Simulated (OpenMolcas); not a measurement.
**Dy³⁺ among point charges: CASSCF levels and susceptibility**

How does a field of 7 point charges split the states of Dy³⁺, and what χT follows?

Program: OpenMolcas 26.06. Level of theory: state-averaged CASSCF, spin-orbit coupling by RASSI with atomic mean-field integrals. These are calculated values, not measurements, unless marked.

**1. Starting point**

* Species: Dy³⁺ (dysprosium, Z = 66, 63 electrons)
* Basis: ANO-RCC-VDZP [7s6p4d2f1g], 68 functions
* Scalar Hamiltonian: DKH2, point nucleus
* Inactive shells: 1s 2s 2p 3s 3p 3d 4s 4p 4d 5s 5p
* Active space: 9 electrons in 7 orbitals (4f)
* Some configurations of this space: 4f9
* Orbitals: optimised for the highest spin of each parity, averaged over all roots

Outer shells as boxes (Hund's rule):

4f9
```
4f [↑↓][↑↓][↑ ][↑ ][↑ ][↑ ][↑ ]
```

The ion sits among 7 point charges of -0.5 e arranged as a pentagonal bipyramid (D5h), 2.55 Å from the ion, with the axial distance 2.831 Å.

Each step is its own input file, run in one work folder so that later steps find the files of earlier ones. Labels, J, g values, rates, χT and fits are worked out afterwards by a script from the matrices that RASSI stores.

**2. Basis and integrals**

The input, a.inp:

```
&GATEWAY
Coord
1

Dy 0.0 0.0 0.0
Basis=ANO-RCC-VDZP
Group=NoSym
NoMove
AngMom=0.0 0.0 0.0
AMFI
XField
7 Angstrom 0
2.550000 0.000000 0.000000 -0.500000
0.787993 2.425194 0.000000 -0.500000
-2.062993 1.498852 0.000000 -0.500000
-2.062993 -1.498852 0.000000 -0.500000
0.787993 -2.425194 0.000000 -0.500000
0.000000 0.000000 2.830500 -0.500000
0.000000 0.000000 -2.830500 -0.500000
&SEWARD
```

Launch:

```bash
$ OMP_NUM_THREADS=1 MOLCAS_MEM=2252 MOLCAS_PROJECT=a pymolcas a.inp > a.log
```

The log of the run:

```text
Basis set label: DY.ANO-RCC...7S6P4D2F1G.

      Electronic valence basis set:
      ------------------
      Associated Effective Charge  66.000000 au
      Associated Actual Charge     66.000000 au
      Nuclear Model: Point charge

      Shell  nPrim  nBasis  Cartesian Spherical Contaminant
         s      25       7        X
         p      22       6        X
         d      15       4                 X
         f      11       2                 X
         g       4       1                 X
                  Relativistic Douglas-Kroll-Hess integrals:
                    - DKH order of Hamiltonian: 2
                    - DKH order of Properties : 0
                  Atomic mean-field integrals
```

**3. Reference wave functions, sextets, 21 roots**

The input, a.inp:

```
&RASSCF
FileOrb=start.orb
Symmetry=1
Spin=6
nActEl=9 0 0
Inactive=27
Ras2=7
CIRoot=21 21 1
SDav=21
CIMx=300
Iter=120 100
PrWF=0.3
OrbListing=Nothing
MaxOrb=0
>>> COPY $Project.JobIph JOB001
```

Launch:

```bash
$ OMP_NUM_THREADS=1 MOLCAS_MEM=2252 MOLCAS_PROJECT=a pymolcas a.inp > a.log
```

start.orb holds the contracted functions of the basis, ordered by shell, or the orbitals of the step before.

The log of the run:

```text
Wave function specifications:
      -----------------------------

      Number of closed shell electrons          54
      Number of electrons in active shells       9
      Max number of holes in RAS1 space          0
      Max nr of electrons in RAS3 space          0
      Number of inactive orbitals               27
      Number of active orbitals                  7
      Number of secondary orbitals              34
      Spin quantum number                      2.5
      State symmetry                             1
Orbital specifications:
      -----------------------

      Symmetry species                           1
                                                 a
      Frozen orbitals                            0
      Inactive orbitals                         27
      Active orbitals                            7
      RAS1 orbitals                              0
      RAS2 orbitals                              7
      RAS3 orbitals                              0
      Secondary orbitals                        34
      Deleted orbitals                           0
      Number of basis functions                 68
      Number of CSFs                            21
      Number of root(s) required                21
      Iter CI   SX   CI       RASSCF       Energy    max ROT     max BLB   max BLB  Level Ln srch  Step   QN
          iter iter root      energy       change     param      element    value   shift minimum  type update
 Nr of preliminary CI iterations:   1
      Total energies have been shifted. Add               -12000.00 au
        1   1    8    0  -147.01605224    0.00E+00  -7.05E-02   26  38 1  2.77E-01*  0.00   0.00    SX    NO
        2   1    8    0  -147.06607640   -5.00E-02* -6.93E-02   33  58 1 -2.50E-01*  0.16   0.00    SX    NO
        3   1    8    0  -147.07911594   -1.30E-02* -6.39E-02   31  56 1  2.38E-01*  0.00   0.00    SX    NO
        4   1    8    0  -147.08574706   -6.63E-03*  6.17E-02   32  57 1 -2.19E-01*  0.14   0.00    SX    NO
        5   1    8    0  -147.09138365   -5.64E-03* -4.45E-02   31  56 1  2.20E-01*  0.00   0.51    SX   YES
        6   1    8    0  -147.14082669   -4.94E-02*  1.45E-02   31  56 1 -1.02E-01*  0.02   0.67    QN   YES
        7   1    7    0  -147.15553572   -1.47E-02* -3.59E-04   27  42 1  2.74E-03*  0.00   1.01    QN   YES
        8   1    6    0  -147.15554213   -6.41E-06*  4.88E-05   27  42 1  2.79E-04*  0.00   1.13    QN   YES
        9   1    5    0  -147.15554224   -1.17E-07* -1.38E-05   30  38 1  1.20E-05   0.00   0.99    QN   YES
       10   1    4    0  -147.15554224   -4.53E-10  -2.69E-06   30  38 1 -2.96E-06   0.00   0.81    QN   YES
      Convergence after 10 iterations
       11   1    4    0  -147.15554224   -4.73E-11  -2.69E-06   28  48 1 -3.73E-07   0.00   0.81    QN   YES
      Natural orbitals and occupation numbers for root  1
      sym 1:   1.020976   1.371274   1.607750   1.000000   1.607750   1.371274   1.020976
      Natural orbitals and occupation numbers for root  2
      sym 1:   1.022542   1.376707   1.600751   1.022542   1.376707   1.600751   1.000000
      Natural orbitals and occupation numbers for root  3
      sym 1:   1.022542   1.000000   1.376707   1.600751   1.600751   1.376707   1.022542
::    RASSCF root number  1 Total energy: -12147.19028507
::    RASSCF root number  2 Total energy: -12147.19018330
::    RASSCF root number  3 Total energy: -12147.19018330
::    RASSCF root number  4 Total energy: -12147.18989350
::    RASSCF root number  5 Total energy: -12147.18989350
::    RASSCF root number  6 Total energy: -12147.18946613
::    RASSCF root number  7 Total energy: -12147.18946613
::    RASSCF root number  8 Total energy: -12147.18900877
::    RASSCF root number  9 Total energy: -12147.18900877
::    RASSCF root number 10 Total energy: -12147.18873859
::    RASSCF root number 11 Total energy: -12147.18873859
::    RASSCF root number 12 Total energy: -12147.15582959
::    RASSCF root number 13 Total energy: -12147.15582959
::    RASSCF root number 14 Total energy: -12147.15542902
::    RASSCF root number 15 Total energy: -12147.15542766
::    RASSCF root number 16 Total energy: -12147.15542766
::    RASSCF root number 17 Total energy: -12147.15540221
::    RASSCF root number 18 Total energy: -12147.15540221
::    RASSCF root number 19 Total energy: -12147.03151920
::    RASSCF root number 20 Total energy: -12147.03151920
::    RASSCF root number 21 Total energy: -12147.02973511
```

**4. CASSCF: quartets, 162 roots**

The input, a.inp:

```
&RASSCF
FileOrb=start.orb
Symmetry=1
Spin=4
nActEl=9 0 0
Inactive=27
Ras2=7
CIRoot=162 162 1
SDav=224
CIMx=300
Iter=120 100
PrWF=0.3
OrbListing=Nothing
MaxOrb=0
CIOnly
>>> COPY $Project.JobIph JOB002
```

The log of the run:

```text
Wave function specifications:
      -----------------------------

      Number of closed shell electrons          54
      Number of electrons in active shells       9
      Max number of holes in RAS1 space          0
      Max nr of electrons in RAS3 space          0
      Number of inactive orbitals               27
      Number of active orbitals                  7
      Number of secondary orbitals              34
      Spin quantum number                      1.5
      State symmetry                             1
Orbital specifications:
      -----------------------

      Symmetry species                           1
                                                 a
      Frozen orbitals                            0
      Inactive orbitals                         27
      Active orbitals                            7
      RAS1 orbitals                              0
      RAS2 orbitals                              7
      RAS3 orbitals                              0
      Secondary orbitals                        34
      Deleted orbitals                           0
      Number of basis functions                 68
      Number of CSFs                           224
      Number of root(s) required               162
      Iter CI   SX   CI       RASSCF       Energy    max ROT     max BLB   max BLB  Level Ln srch  Step   QN
          iter iter root      energy       change     param      element    value   shift minimum  type update
 Nr of preliminary CI iterations:   1
        1   1    0    0-12147.01772181    0.00E+00   0.00E+00   34  59 1 -1.24E-02*  0.00   0.00    SX    NO
      Natural orbitals and occupation numbers for root  1
      sym 1:   1.117591   1.429726   1.334533   1.236300   1.334533   1.429726   1.117591
      Natural orbitals and occupation numbers for root  2
      sym 1:   1.088416   1.429342   1.361419   1.245564   1.385180   1.406631   1.083448
      Natural orbitals and occupation numbers for root  3
      sym 1:   1.361419   1.429342   1.083448   1.245564   1.385180   1.406631   1.088416
::    RASSCF root number  1 Total energy: -12147.07696622
::    RASSCF root number  2 Total energy: -12147.07692495
::    RASSCF root number  3 Total energy: -12147.07692495
::    RASSCF root number  4 Total energy: -12147.07680454
::    RASSCF root number  5 Total energy: -12147.07680454
::    RASSCF root number  6 Total energy: -12147.07662281
::    RASSCF root number  7 Total energy: -12147.07662281
::    RASSCF root number  8 Total energy: -12147.07641667
::    RASSCF root number  9 Total energy: -12147.07641667
::    RASSCF root number 10 Total energy: -12147.07624877
::    RASSCF root number 11 Total energy: -12147.07624876
::    RASSCF root number 12 Total energy: -12147.07619368
::    RASSCF root number 13 Total energy: -12147.07619368
::    RASSCF root number 14 Total energy: -12147.07538544
::    RASSCF root number 15 Total energy: -12147.07538544
::    RASSCF root number 16 Total energy: -12147.07537086
::    RASSCF root number 17 Total energy: -12147.07533641
::    RASSCF root number 18 Total energy: -12147.07533641
::    RASSCF root number 19 Total energy: -12147.07526944
::    RASSCF root number 20 Total energy: -12147.07526944
::    RASSCF root number 21 Total energy: -12147.07512424
::    RASSCF root number 22 Total energy: -12147.07512424
::    RASSCF root number 23 Total energy: -12147.07503511
::    RASSCF root number 24 Total energy: -12147.07503511
::    RASSCF root number 25 Total energy: -12147.07479667
::    RASSCF root number 26 Total energy: -12147.07479667
::    RASSCF root number 27 Total energy: -12147.07464785
::    RASSCF root number 28 Total energy: -12147.07464785
::    RASSCF root number 29 Total energy: -12147.07457250
::    RASSCF root number 30 Total energy: -12147.07456867
```

CIOnly: the orbitals of an earlier block are kept, and only the CI is solved.

**5. CASSCF: doublets, 162 roots**

The input, a.inp:

```
&RASSCF
FileOrb=start.orb
Symmetry=1
Spin=2
nActEl=9 0 0
Inactive=27
Ras2=7
CIRoot=162 162 1
SDav=490
CIMx=300
Iter=120 100
PrWF=0.3
OrbListing=Nothing
MaxOrb=0
CIOnly
>>> COPY $Project.JobIph JOB003
```

Launch:

```bash
$ OMP_NUM_THREADS=1 MOLCAS_MEM=2252 MOLCAS_PROJECT=a pymolcas a.inp > a.log
```

The log of the run:

```text
Wave function specifications:
      -----------------------------

      Number of closed shell electrons          54
      Number of electrons in active shells       9
      Max number of holes in RAS1 space          0
      Max nr of electrons in RAS3 space          0
      Number of inactive orbitals               27
      Number of active orbitals                  7
      Number of secondary orbitals              34
      Spin quantum number                      0.5
      State symmetry                             1
Orbital specifications:
      -----------------------

      Symmetry species                           1
                                                 a
      Frozen orbitals                            0
      Inactive orbitals                         27
      Active orbitals                            7
      RAS1 orbitals                              0
      RAS2 orbitals                              7
      RAS3 orbitals                              0
      Secondary orbitals                        34
      Deleted orbitals                           0
      Number of basis functions                 68
      Number of CSFs                           490
      Number of root(s) required               162
      Iter CI   SX   CI       RASSCF       Energy    max ROT     max BLB   max BLB  Level Ln srch  Step   QN
          iter iter root      energy       change     param      element    value   shift minimum  type update
 Nr of preliminary CI iterations:   1
        1   1    0    0-12146.98324578    0.00E+00   0.00E+00   34  59 1 -1.57E-02*  0.00   0.00    SX    NO
      Natural orbitals and occupation numbers for root  1
      sym 1:   1.200018   1.495985   1.101445   1.405105   1.101445   1.495985   1.200018
      Natural orbitals and occupation numbers for root  2
      sym 1:   1.027372   1.255633   1.100209   1.559226   1.278255   1.457541   1.321765
      Natural orbitals and occupation numbers for root  3
      sym 1:   1.321765   1.457541   1.027372   1.255633   1.100208   1.559226   1.278255
::    RASSCF root number  1 Total energy: -12147.02006657
::    RASSCF root number  2 Total energy: -12147.02004974
::    RASSCF root number  3 Total energy: -12147.02004974
::    RASSCF root number  4 Total energy: -12147.02000245
::    RASSCF root number  5 Total energy: -12147.02000245
::    RASSCF root number  6 Total energy: -12147.01993718
::    RASSCF root number  7 Total energy: -12147.01993718
::    RASSCF root number  8 Total energy: -12147.01993416
::    RASSCF root number  9 Total energy: -12147.01993416
::    RASSCF root number 10 Total energy: -12147.01986018
::    RASSCF root number 11 Total energy: -12147.01986018
::    RASSCF root number 12 Total energy: -12147.01981697
::    RASSCF root number 13 Total energy: -12147.01981697
::    RASSCF root number 14 Total energy: -12147.01980057
::    RASSCF root number 15 Total energy: -12147.01980056
::    RASSCF root number 16 Total energy: -12147.01977834
::    RASSCF root number 17 Total energy: -12147.01977834
::    RASSCF root number 18 Total energy: -12147.01251764
::    RASSCF root number 19 Total energy: -12147.01249002
::    RASSCF root number 20 Total energy: -12147.01249002
::    RASSCF root number 21 Total energy: -12147.01241275
::    RASSCF root number 22 Total energy: -12147.01241275
::    RASSCF root number 23 Total energy: -12147.01230230
::    RASSCF root number 24 Total energy: -12147.01230230
::    RASSCF root number 25 Total energy: -12147.01218495
::    RASSCF root number 26 Total energy: -12147.01218495
::    RASSCF root number 27 Total energy: -12147.01216572
::    RASSCF root number 28 Total energy: -12147.01216572
::    RASSCF root number 29 Total energy: -12147.01209529
::    RASSCF root number 30 Total energy: -12147.01209528
```

CIOnly: the orbitals of an earlier block are kept, and only the CI is solved.

(Part 1 of 2 ends here.)

The OpenMolcas run behind this needed 81 s of wall time on one thread of Intel Xeon 6975P-C (Granite Rapids). The host was shared, so the time is rough.
